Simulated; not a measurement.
# Ionisation of O: one atom, several choices of functional

Aim: the ionisation energy of O ([He] 2s2 2p4) to O⁺ ([He] 2s2 2p3) for each choice of functional, and which comes nearest the tabulated value.

Program: a radial shooting solver on a logarithmic mesh, Libxc functionals. Level of theory: non-relativistic Kohn-Sham, spin-polarised, spherical densities, point nucleus; open shells are filled with parallel spins first. These are calculated values, not measurements, unless marked.

2 further runs of the same task are left out: 1 that didn't finish, 1 set aside as unsound or not needed.

### 1 The atom as given

| Item | Value |
| --- | --- |
| element | oxygen (Z = 8) |
| charge | 0 |
| electrons | 8 |
| configuration | [He] 2s2 2p4 |
| ion | O⁺, [He] 2s2 2p3 |
| choices | exchange-only PBE; revPBE; r2SCAN; B86b exchange with PBE correlation; LDA (Slater exchange, VWN5 correlation); exchange-only r2SCAN |

The outer shells:

O
```
[He] core
2s [↑↓]
2p [↑↓][↑ ][↑ ]
```

O⁺
```
[He] core
2s [↑↓]
2p [↑ ][↑ ][↑ ]
```

### 2 exchange-only PBE: O

Input:

```text
Z 8
configuration [He] 2s2 2p4
relativity non-relativistic
functional pbe,
spin polarised
nucleus point
```

### 3 exchange-only PBE: O⁺

Input:

```text
Z 8
configuration [He] 2s2 2p3
relativity non-relativistic
functional pbe,
spin polarised
nucleus point
```

### 4 revPBE: O

Input:

```text
Z 8
configuration [He] 2s2 2p4
relativity non-relativistic
functional pbe_r,pbe
spin polarised
nucleus point
```

### 5 revPBE: O⁺

Input:

```text
Z 8
configuration [He] 2s2 2p3
relativity non-relativistic
functional pbe_r,pbe
spin polarised
nucleus point
```

### 6 r2SCAN: O

Input:

```text
Z 8
configuration [He] 2s2 2p4
relativity non-relativistic
functional r2scan,r2scan
spin polarised
nucleus point
```

### 7 r2SCAN: O⁺

Input:

```text
Z 8
configuration [He] 2s2 2p3
relativity non-relativistic
functional r2scan,r2scan
spin polarised
nucleus point
```

### 8 B86b exchange with PBE correlation: O

Input:

```text
Z 8
configuration [He] 2s2 2p4
relativity non-relativistic
functional b86_mgc,pbe
spin polarised
nucleus point
```

### 9 B86b exchange with PBE correlation: O⁺

Input:

```text
Z 8
configuration [He] 2s2 2p3
relativity non-relativistic
functional b86_mgc,pbe
spin polarised
nucleus point
```

### 10 LDA (Slater exchange, VWN5 correlation): O

Input:

```text
Z 8
configuration [He] 2s2 2p4
relativity non-relativistic
functional lda,vwn5
spin polarised
nucleus point
```

### 11 LDA (Slater exchange, VWN5 correlation): O⁺

Input:

```text
Z 8
configuration [He] 2s2 2p3
relativity non-relativistic
functional lda,vwn5
spin polarised
nucleus point
```

### 12 exchange-only r2SCAN: O

Input:

```text
Z 8
configuration [He] 2s2 2p4
relativity non-relativistic
functional r2scan,
spin polarised
nucleus point
```

### 13 exchange-only r2SCAN: O⁺

Input:

```text
Z 8
configuration [He] 2s2 2p3
relativity non-relativistic
functional r2scan,
spin polarised
nucleus point
```

What does the calculation give? Wanted: for each run, functional; E(O); Δ-SCF; −ε(HOMO); <r> HOMO; error.

As calculated:

| functional | E(O) (hartree) | Δ-SCF (eV) | −ε(HOMO) (eV) | <r> HOMO (bohr) | error (eV) |
| --- | --- | --- | --- | --- | --- |
| exchange-only PBE | -74.76556 | 12.374 | 6.094 | 1.379 | -1.24 |
| revPBE | -75.06077 | 13.564 | 7.099 | 1.339 | -0.05 |
| r2SCAN | -75.03333 | 12.894 | 6.792 | 1.354 | -0.72 |
| B86b exchange with PBE correlation | -75.06141 | 13.726 | 7.230 | 1.332 | +0.11 |
| LDA (Slater exchange, VWN5 correlation) | -74.52741 | 13.897 | 7.411 | 1.336 | +0.28 |
| exchange-only r2SCAN | -74.79127 | 11.480 | 5.584 | 1.390 | -2.14 |

**Reading.** The NIST Atomic Spectra Database lists 13.618 eV (measured). Nearest is revPBE (-0.05 eV off), farthest exchange-only r2SCAN (-2.14 eV). The ionisation energies span 2.42 eV, the total energies of O 14.5 eV: most of the change in the total cancels in the difference. Open shells are spherical and high-spin; term and fine-structure splittings are not resolved.

**Sources of the measured values.**

NIST Atomic Spectra Database reports: ionisation energy of O 13.6181 eV.

Timing: 12 timed runs behind this took 0.07 to 0.11 s of wall time each (median 0.095 s), on one thread (processor not recorded).
